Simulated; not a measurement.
# LuN: a point defect seen from the nuclei (P on an N site)

Wanted: the field gradients around P on an N site in LuN, cell charge 0, before and after the neighbours move. The cell is a supercell built from a computed entry of the Materials Project. Planned: a single point, then a relaxation, then a check of dr2_threshold with ecutwfc with magnetization.

Program: an electronic-structure code. Level of theory: DFT, PBE, plane-wave PAW, default files, scalar-relativistic, as far as a step names no other. These are calculated values, not measurements.

## 1. The structure to begin with

The structure is cubic, space group Fm-3m (No. 225). The conventional cell has a = 14.172 Å, b = 14.172 Å, c = 14.172 Å, α = 90.00°, β = 90.00°, γ = 90.00°. Lu (site symmetry 3m) has 6 N at 2.36 Å as nearest neighbours. Lu (site symmetry 4mm) has 5 N at 2.36 Å and 1 P at 2.36 Å as nearest neighbours. Around Lu (site symmetry mm2) lie 6 N at 2.36 Å. Lu (site symmetry m-3m) has 6 N at 2.36 Å as nearest neighbours. P (site symmetry m-3m) is surrounded by 6 Lu at 2.36 Å. Around N (site symmetry mm2) lie 6 Lu at 2.36 Å. N (site symmetry 3m) has 6 Lu at 2.36 Å as nearest neighbours. Around N (site symmetry 4mm) lie 6 Lu at 2.36 Å.

Coordinates:

```cif
data_structure
_symmetry_space_group_name_H-M 'P 1'
_symmetry_Int_Tables_number 1
_cell_length_a 10.0210
_cell_length_b 10.0210
_cell_length_c 10.0210
_cell_angle_alpha 60.000
_cell_angle_beta 60.000
_cell_angle_gamma 60.000
_cell_volume 711.57
loop_
_atom_site_label
_atom_site_type_symbol
_atom_site_fract_x
_atom_site_fract_y
_atom_site_fract_z
_atom_site_occupancy
Lu1 Lu 0.00000 0.00000 0.00000 1
Lu2 Lu 0.00000 0.00000 0.33333 1
Lu3 Lu 0.00000 0.00000 0.66667 1
Lu4 Lu 0.00000 0.33333 0.00000 1
Lu5 Lu 0.00000 0.33333 0.33333 1
Lu6 Lu 0.00000 0.33333 0.66667 1
Lu7 Lu 0.00000 0.66667 0.00000 1
Lu8 Lu 0.00000 0.66667 0.33333 1
Lu9 Lu 0.00000 0.66667 0.66667 1
Lu10 Lu 0.33333 0.00000 0.00000 1
Lu11 Lu 0.33333 0.00000 0.33333 1
Lu12 Lu 0.33333 0.00000 0.66667 1
Lu13 Lu 0.33333 0.33333 0.00000 1
Lu14 Lu 0.33333 0.33333 0.33333 1
Lu15 Lu 0.33333 0.33333 0.66667 1
Lu16 Lu 0.33333 0.66667 0.00000 1
Lu17 Lu 0.33333 0.66667 0.33333 1
Lu18 Lu 0.33333 0.66667 0.66667 1
Lu19 Lu 0.66667 0.00000 0.00000 1
Lu20 Lu 0.66667 0.00000 0.33333 1
Lu21 Lu 0.66667 0.00000 0.66667 1
Lu22 Lu 0.66667 0.33333 0.00000 1
Lu23 Lu 0.66667 0.33333 0.33333 1
Lu24 Lu 0.66667 0.33333 0.66667 1
Lu25 Lu 0.66667 0.66667 0.00000 1
Lu26 Lu 0.66667 0.66667 0.33333 1
Lu27 Lu 0.66667 0.66667 0.66667 1
P1 P 0.16667 0.16667 0.16667 1
N1 N 0.16667 0.16667 0.50000 1
N2 N 0.16667 0.16667 0.83333 1
N3 N 0.16667 0.50000 0.16667 1
N4 N 0.16667 0.50000 0.50000 1
N5 N 0.16667 0.50000 0.83333 1
N6 N 0.16667 0.83333 0.16667 1
N7 N 0.16667 0.83333 0.50000 1
N8 N 0.16667 0.83333 0.83333 1
N9 N 0.50000 0.16667 0.16667 1
N10 N 0.50000 0.16667 0.50000 1
N11 N 0.50000 0.16667 0.83333 1
N12 N 0.50000 0.50000 0.16667 1
N13 N 0.50000 0.50000 0.50000 1
N14 N 0.50000 0.50000 0.83333 1
N15 N 0.50000 0.83333 0.16667 1
N16 N 0.50000 0.83333 0.50000 1
N17 N 0.50000 0.83333 0.83333 1
N18 N 0.83333 0.16667 0.16667 1
N19 N 0.83333 0.16667 0.50000 1
N20 N 0.83333 0.16667 0.83333 1
N21 N 0.83333 0.50000 0.16667 1
N22 N 0.83333 0.50000 0.50000 1
N23 N 0.83333 0.50000 0.83333 1
N24 N 0.83333 0.83333 0.16667 1
N25 N 0.83333 0.83333 0.50000 1
N26 N 0.83333 0.83333 0.83333 1
```

Atom 28 of the input is the impurity.

## 2. Single point at the given positions

Contents of input.yaml:

```yaml
crystal:
  lattice:
    - [0.0, 7.0859285133, 7.0859285133]
    - [7.0859285133, 0.0, 7.0859285133]
    - [7.0859285133, 7.0859285133, 0.0]
  atoms:
    - { symbol: Lu, position: [0.0, 0.0, 0.0] }
    - { symbol: Lu, position: [0.0, 0.0, 0.3333333333] }
    - { symbol: Lu, position: [0.0, 0.0, 0.6666666667] }
    - { symbol: Lu, position: [0.0, 0.3333333333, 0.0] }
    - { symbol: Lu, position: [0.0, 0.3333333333, 0.3333333333] }
    - { symbol: Lu, position: [0.0, 0.3333333333, 0.6666666667] }
    - { symbol: Lu, position: [0.0, 0.6666666667, 0.0] }
    - { symbol: Lu, position: [0.0, 0.6666666667, 0.3333333333] }
    - { symbol: Lu, position: [0.0, 0.6666666667, 0.6666666667] }
    - { symbol: Lu, position: [0.3333333333, 0.0, 0.0] }
    - { symbol: Lu, position: [0.3333333333, 0.0, 0.3333333333] }
    - { symbol: Lu, position: [0.3333333333, 0.0, 0.6666666667] }
    - { symbol: Lu, position: [0.3333333333, 0.3333333333, 0.0] }
    - { symbol: Lu, position: [0.3333333333, 0.3333333333, 0.3333333333] }
    - { symbol: Lu, position: [0.3333333333, 0.3333333333, 0.6666666667] }
    - { symbol: Lu, position: [0.3333333333, 0.6666666667, 0.0] }
    - { symbol: Lu, position: [0.3333333333, 0.6666666667, 0.3333333333] }
    - { symbol: Lu, position: [0.3333333333, 0.6666666667, 0.6666666667] }
    - { symbol: Lu, position: [0.6666666667, 0.0, 0.0] }
    - { symbol: Lu, position: [0.6666666667, 0.0, 0.3333333333] }
    - { symbol: Lu, position: [0.6666666667, 0.0, 0.6666666667] }
    - { symbol: Lu, position: [0.6666666667, 0.3333333333, 0.0] }
    - { symbol: Lu, position: [0.6666666667, 0.3333333333, 0.3333333333] }
    - { symbol: Lu, position: [0.6666666667, 0.3333333333, 0.6666666667] }
    - { symbol: Lu, position: [0.6666666667, 0.6666666667, 0.0] }
    - { symbol: Lu, position: [0.6666666667, 0.6666666667, 0.3333333333] }
    - { symbol: Lu, position: [0.6666666667, 0.6666666667, 0.6666666667] }
    - { symbol: P, position: [0.1666666667, 0.1666666667, 0.1666666667] }
    - { symbol: "N", position: [0.1666666667, 0.1666666667, 0.5] }
    - { symbol: "N", position: [0.1666666667, 0.1666666667, 0.8333333333] }
    - { symbol: "N", position: [0.1666666667, 0.5, 0.1666666667] }
    - { symbol: "N", position: [0.1666666667, 0.5, 0.5] }
    - { symbol: "N", position: [0.1666666667, 0.5, 0.8333333333] }
    - { symbol: "N", position: [0.1666666667, 0.8333333333, 0.1666666667] }
    - { symbol: "N", position: [0.1666666667, 0.8333333333, 0.5] }
    - { symbol: "N", position: [0.1666666667, 0.8333333333, 0.8333333333] }
    - { symbol: "N", position: [0.5, 0.1666666667, 0.1666666667] }
    - { symbol: "N", position: [0.5, 0.1666666667, 0.5] }
    - { symbol: "N", position: [0.5, 0.1666666667, 0.8333333333] }
    - { symbol: "N", position: [0.5, 0.5, 0.1666666667] }
    - { symbol: "N", position: [0.5, 0.5, 0.5] }
    - { symbol: "N", position: [0.5, 0.5, 0.8333333333] }
    - { symbol: "N", position: [0.5, 0.8333333333, 0.1666666667] }
    - { symbol: "N", position: [0.5, 0.8333333333, 0.5] }
    - { symbol: "N", position: [0.5, 0.8333333333, 0.8333333333] }
    - { symbol: "N", position: [0.8333333333, 0.1666666667, 0.1666666667] }
    - { symbol: "N", position: [0.8333333333, 0.1666666667, 0.5] }
    - { symbol: "N", position: [0.8333333333, 0.1666666667, 0.8333333333] }
    - { symbol: "N", position: [0.8333333333, 0.5, 0.1666666667] }
    - { symbol: "N", position: [0.8333333333, 0.5, 0.5] }
    - { symbol: "N", position: [0.8333333333, 0.5, 0.8333333333] }
    - { symbol: "N", position: [0.8333333333, 0.8333333333, 0.1666666667] }
    - { symbol: "N", position: [0.8333333333, 0.8333333333, 0.5] }
    - { symbol: "N", position: [0.8333333333, 0.8333333333, 0.8333333333] }
kpoints:
  mp_grid: { grid: [3, 3, 3] }
scf:
  occupations: { method: fermi_dirac, width: 0.01 }
hamiltonian:
  xc: pbe
  pseudopotentials: { kind: paw }
output:
  forces: true
  stress: true
  populations: true
  efg:
    quadrupole_moments_barn: { Lu: 3.49, "N": 0.02044 }
    contact_densities: true
```

The run is started by

```bash
dft run input.yaml --threads 4 --pin off --max-ram 8192MiB --backend cpu --events-out ev --progress --plain --runs-dir out
```

Standard output:

```text
Warning: RAYON_NUM_THREADS=4 ignored (pool sized by the plan → 4); use --threads N
Lu: projections on atomic orbitals take those of the free atom [Kr 4d10] 4f14 5s2 5p6 5d1 6s2, of charge +0.00 (hamiltonian.pseudopotentials.projection_atoms); the dataset's partial waves leave at most 5.1e-5 of an orbital's norm unspanned inside its sphere
Lu: output.efg is read without spin–orbit coupling, which moves field gradients at and beside such atoms by some per cent and up to a factor of two; PAW files take it under magnetization.noncollinear and magnetization.spin_orbit
Engine: dft, x86_64-unknown-linux-gnu
Pseudopotentials: kind: paw
Pseudopotential: Lu, paw, valence charge 25, recommended cutoff 420 eV (normal), Lu.paw
Pseudopotential: P, paw, valence charge 5, recommended cutoff 420 eV (normal), P.paw
Pseudopotential: N, paw, valence charge 5, recommended cutoff 420 eV (normal), N.paw
Functional definition: PBE
  parameter kappa = 0.804
  parameter beta = 0.06672455060314922
  exchange = pbe_x(kappa = kappa, mu = beta*pi^2/3)
  correlation = pbe_c(beta = beta)
Crystal: 54 atoms, lattice volume = 711.574 Å³
Basis set: ecut = 420 eV, 13851 PW (Γ), exchange–correlation on 144×144×144 points (8 copies of the dense FFT grid, shifted against one another)
Bands: 486, of which v1, the nominal top of the filled ones, is band 405 counted from 1 (404 counted from 0)
Symmetry: 48 space group operations
Space group: Fm-3m (ITA 225), of the structure as read, at distance tolerance 8.9e-5 Å
k-points: 4 of 27
Non-local potential: Lu, projectors of the file, l = 0: 3, l = 1: 2, l = 2: 2, l = 3: 3
Non-local potential: P, projectors of the file, l = 0: 2, l = 1: 2, l = 2: 2
Non-local potential: N, projectors of the file, l = 0: 2, l = 1: 2, l = 2: 1
PAW form: soft (Blöchl's): semilocal exchange-correlation on the pseudo side does not see the compensation charge
PAW one-centre angular grid: Lu, 590 points (default); XC on 64 Gauss nodes
PAW one-centre angular grid: P, 110 points (default); XC on 64 Gauss nodes
PAW one-centre angular grid: N, 110 points (default); XC on 64 Gauss nodes
Initial density: superposition of atomic densities (neutral atoms: chi_scale 0, normalization atom), corrected by the library's trained network
Initial wavefunctions: pseudopotential atomic-orbital guess
Functional: x = pbe(κ = 0.804, μ = 0.2195149727645171), c = pbe(β = 0.06672455060314922)
SCF iter   1: F=—  HF=-408605.700160 eV  |F-HF|=—  |Δ(HF+E_count)|=         —  Δρ=1.75e-3  dr2=1.90e-2  ethr=1.77e-3  ⟨swp⟩=7.0  Hψ=8576  notcnv=0  defer=40
preconditioner: auto → Resta (q_TF=auto, 2.788 Å⁻¹)  ε∞=8.9  [insulator: Δε(μ)=0.298 eV  Ē_g=13.652 eV  σ=0.010 eV  W_gap=0.56  n_scr=258 (ndim 8)  ℏωp=38.3 eV  f_vac=0.000  D(μ)=13.54/eV (n_scr^D=64)  ε∞_Penn≈8.9]
SCF iter   2: F=—  HF=-408605.613792 eV  |F-HF|=—  |Δ(HF+E_count)|=   8.64e-2  Δρ=7.37e-4  dr2=3.18e-3  ethr=2.34e-6  ⟨swp⟩=4.0  Hψ=7148  notcnv=0  defer=299
SCF iter   3: F=—  HF=-408605.611967 eV  |F-HF|=—  |Δ(HF+E_count)|=   1.83e-3  Δρ=5.92e-4  dr2=2.18e-3  ethr=3.93e-7  ⟨swp⟩=3.0  Hψ=4388  notcnv=0  defer=299
[... 3 lines left out ...]
SCF iter   7: F=—  HF=-408605.610544 eV  |F-HF|=—  |Δ(HF+E_count)|=   1.27e-6  Δρ=2.44e-5  dr2=5.16e-6  ethr=2.22e-9  ⟨swp⟩=3.2  Hψ=4641  notcnv=0  defer=299
SCF iter   8: F=—  HF=-408605.610542 eV  |F-HF|=—  |Δ(HF+E_count)|=   1.82e-6  Δρ=8.76e-6  dr2=4.80e-7  ethr=6.37e-10  ⟨swp⟩=3.2  Hψ=4458  notcnv=0  defer=299
SCF iter   9: F=-408605.610542 eV  HF=-408605.610542 eV  |F-HF|=4.42e-9  |Δ(HF+E_count)|=   1.07e-7  Δρ=3.44e-6  dr2=7.13e-8  ethr=1.23e-11  ⟨swp⟩=13.2  Hψ=16337  notcnv=0
SCF 1 converged in 9 iterations: F = -408605.610542 eV  dr2 = 7.13e-8
SCF converged after 9 iterations
Free energy (F): -408605.610542 eV
Harris-Foulkes:  -408605.610542 eV  (|F-HF|=4.42e-9)
Internal energy: -408605.606297 eV  (E = F + TS)
E sigma→0 (E₀):  -408605.608420 eV
Entropy (-TS):   -0.004245 eV (-0.079 meV/atom)
Fermi energy:    17.115279 eV
--- Per-component energies (eV) ---
[... 14 lines left out ...]
[... 70 lines left out ...]
            electrostatic potential = -1507.528729 V   contact ρ = 16018.308074 e/Å³
  atom  29  N  V_zz =    +0.241599   η = 0.0138   by run symmetry: allowed   C_q = +0.1194 MHz
            electrostatic potential = -525.368015 V   contact ρ = 1415.029751 e/Å³
  atom  30  N  V_zz =    +0.241599   η = 0.0138   by run symmetry: allowed   C_q = +0.1194 MHz
            electrostatic potential = -525.368015 V   contact ρ = 1415.029751 e/Å³
  atom  31  N  V_zz =    +0.241599   η = 0.0138   by run symmetry: allowed   C_q = +0.1194 MHz
            electrostatic potential = -525.368015 V   contact ρ = 1415.029751 e/Å³
  atom  32  N  V_zz =    +0.005004   η = 0.0000   by run symmetry: allowed   C_q = +0.0025 MHz
            electrostatic potential = -525.392405 V   contact ρ = 1414.956510 e/Å³
  atom  33  N  V_zz =    +0.241599   η = 0.0138   by run symmetry: allowed   C_q = +0.1194 MHz
            electrostatic potential = -525.368015 V   contact ρ = 1415.029751 e/Å³
  atom  34  N  V_zz =    +0.241599   η = 0.0138   by run symmetry: allowed   C_q = +0.1194 MHz
            electrostatic potential = -525.368015 V   contact ρ = 1415.029751 e/Å³
  atom  35  N  V_zz =    +0.241599   η = 0.0138   by run symmetry: allowed   C_q = +0.1194 MHz
            electrostatic potential = -525.368015 V   contact ρ = 1415.029751 e/Å³
  atom  36  N  V_zz =    +0.005004   η = 0.0000   by run symmetry: allowed   C_q = +0.0025 MHz
            electrostatic potential = -525.392405 V   contact ρ = 1414.956510 e/Å³
  atom  37  N  V_zz =    +0.241599   η = 0.0138   by run symmetry: allowed   C_q = +0.1194 MHz
            electrostatic potential = -525.368015 V   contact ρ = 1415.029751 e/Å³
  atom  38  N  V_zz =    +0.005004   η = 0.0000   by run symmetry: allowed   C_q = +0.0025 MHz
            electrostatic potential = -525.392405 V   contact ρ = 1414.956510 e/Å³
  atom  39  N  V_zz =    +0.241599   η = 0.0138   by run symmetry: allowed   C_q = +0.1194 MHz
            electrostatic potential = -525.368015 V   contact ρ = 1415.029751 e/Å³
  atom  40  N  V_zz =    +0.005004   η = 0.0000   by run symmetry: allowed   C_q = +0.0025 MHz
            electrostatic potential = -525.392405 V   contact ρ = 1414.956510 e/Å³
  atom  41  N  V_zz =    +0.005004   η = 0.0000   by run symmetry: allowed   C_q = +0.0025 MHz
            electrostatic potential = -525.392405 V   contact ρ = 1414.956510 e/Å³
  atom  42  N  V_zz =    +0.164565   η = 0.0000   by run symmetry: allowed   C_q = +0.0813 MHz
            electrostatic potential = -525.350939 V   contact ρ = 1415.053383 e/Å³
  atom  43  N  V_zz =    +0.241599   η = 0.0138   by run symmetry: allowed   C_q = +0.1194 MHz
            electrostatic potential = -525.368015 V   contact ρ = 1415.029751 e/Å³
  atom  44  N  V_zz =    +0.164565   η = 0.0000   by run symmetry: allowed   C_q = +0.0813 MHz
            electrostatic potential = -525.350939 V   contact ρ = 1415.053383 e/Å³
  atom  45  N  V_zz =    +0.164565   η = 0.0000   by run symmetry: allowed   C_q = +0.0813 MHz
            electrostatic potential = -525.350939 V   contact ρ = 1415.053383 e/Å³
  atom  46  N  V_zz =    +0.241599   η = 0.0138   by run symmetry: allowed   C_q = +0.1194 MHz
            electrostatic potential = -525.368015 V   contact ρ = 1415.029751 e/Å³
  atom  47  N  V_zz =    +0.241599   η = 0.0138   by run symmetry: allowed   C_q = +0.1194 MHz
            electrostatic potential = -525.368015 V   contact ρ = 1415.029751 e/Å³
  atom  48  N  V_zz =    +0.005004   η = 0.0000   by run symmetry: allowed   C_q = +0.0025 MHz
            electrostatic potential = -525.392405 V   contact ρ = 1414.956510 e/Å³
  atom  49  N  V_zz =    +0.241599   η = 0.0138   by run symmetry: allowed   C_q = +0.1194 MHz
            electrostatic potential = -525.368015 V   contact ρ = 1415.029751 e/Å³
  atom  50  N  V_zz =    +0.164565   η = 0.0000   by run symmetry: allowed   C_q = +0.0813 MHz
            electrostatic potential = -525.350939 V   contact ρ = 1415.053383 e/Å³
  atom  51  N  V_zz =    +0.164565   η = 0.0000   by run symmetry: allowed   C_q = +0.0813 MHz
            electrostatic potential = -525.350939 V   contact ρ = 1415.053383 e/Å³
  atom  52  N  V_zz =    +0.005004   η = 0.0000   by run symmetry: allowed   C_q = +0.0025 MHz
            electrostatic potential = -525.392405 V   contact ρ = 1414.956510 e/Å³
  atom  53  N  V_zz =    +0.164565   η = 0.0000   by run symmetry: allowed   C_q = +0.0813 MHz
            electrostatic potential = -525.350939 V   contact ρ = 1415.053383 e/Å³
  atom  54  N  V_zz =    +0.005004   η = 0.0000   by run symmetry: allowed   C_q = +0.0025 MHz
            electrostatic potential = -525.392405 V   contact ρ = 1414.956510 e/Å³
--- Band table (eV) ---
[... 4 lines left out ...]
--- Löwdin populations: 54 sites ---
  site symbol       q [e]
[... 54 lines left out ...]
  spilling = 0.001427 (of n_electrons = 810.000000)
```

Run time: 57 s. Hardware: 4 threads of Intel Xeon Platinum 8488C (Sapphire Rapids), shared host; peak memory 5.6 GiB.

State: no gap over 0.1 eV on the mesh, largest force 3.888 eV/Å, pressure 8.3 GPa.

The printed gradients, by site:

| site | atoms | distance from the defect (Å) | V_zz (10²¹ V/m²) | η | C_Q (MHz) |
| --- | --- | --- | --- | --- | --- |
| P | 28 | 0.00 | 0.00 | – | – |
| Lu2 | 2, 4, 5, 10, … | 2.36 | -5.08 | 0.00 | -429 (¹⁷⁵Lu) |
| N29 | 29, 30, 31, 33, … | 3.34 | 0.24 | 0.01 | 0.119 (¹⁴N) |
| Lu1 | 1, 3, 7, 14, … | 4.09 | 0.081 | 0.00 | 6.87 (¹⁷⁵Lu) |
| N42 | 42, 44, 45, 50, … | 4.72 | 0.16 | 0.00 | 0.081 (¹⁴N) |
| Lu6 | 6, 8, 9, 12, … | 5.28 | 0.35 | 0.45 | 29.6 (¹⁷⁵Lu) |
| N32 | 32, 36, 38, 40, … | 5.79 | 0.005 | 0.00 | 0.002 (¹⁴N) |
| Lu27 | 27 | 7.09 | 0.00 | – | 0 (¹⁷⁵Lu) |

Conventions: |V_zz| ≥ |V_yy| ≥ |V_xx|, η = (V_xx − V_yy)/V_zz, C_Q = eQV_zz/h. Q values from Pyykkö, Mol. Phys. 116, 1328 (2018). A dash under C_Q marks elements without a common quadrupolar isotope.

Direction of the V_zz axis (Cartesian unit vector):

| site | atom | x | y | z |
| --- | --- | --- | --- | --- |
| Lu1 | 1 | 0.58 | 0.58 | 0.58 |
| Lu2 | 2 | 0.00 | 0.00 | 1.00 |
| Lu6 | 6 | 0.71 | 0.71 | 0.00 |
| N29 | 29 | 0.71 | 0.71 | 0.00 |
| N42 | 42 | 0.00 | 0.00 | 1.00 |

(Continued in part 2 of 3.)
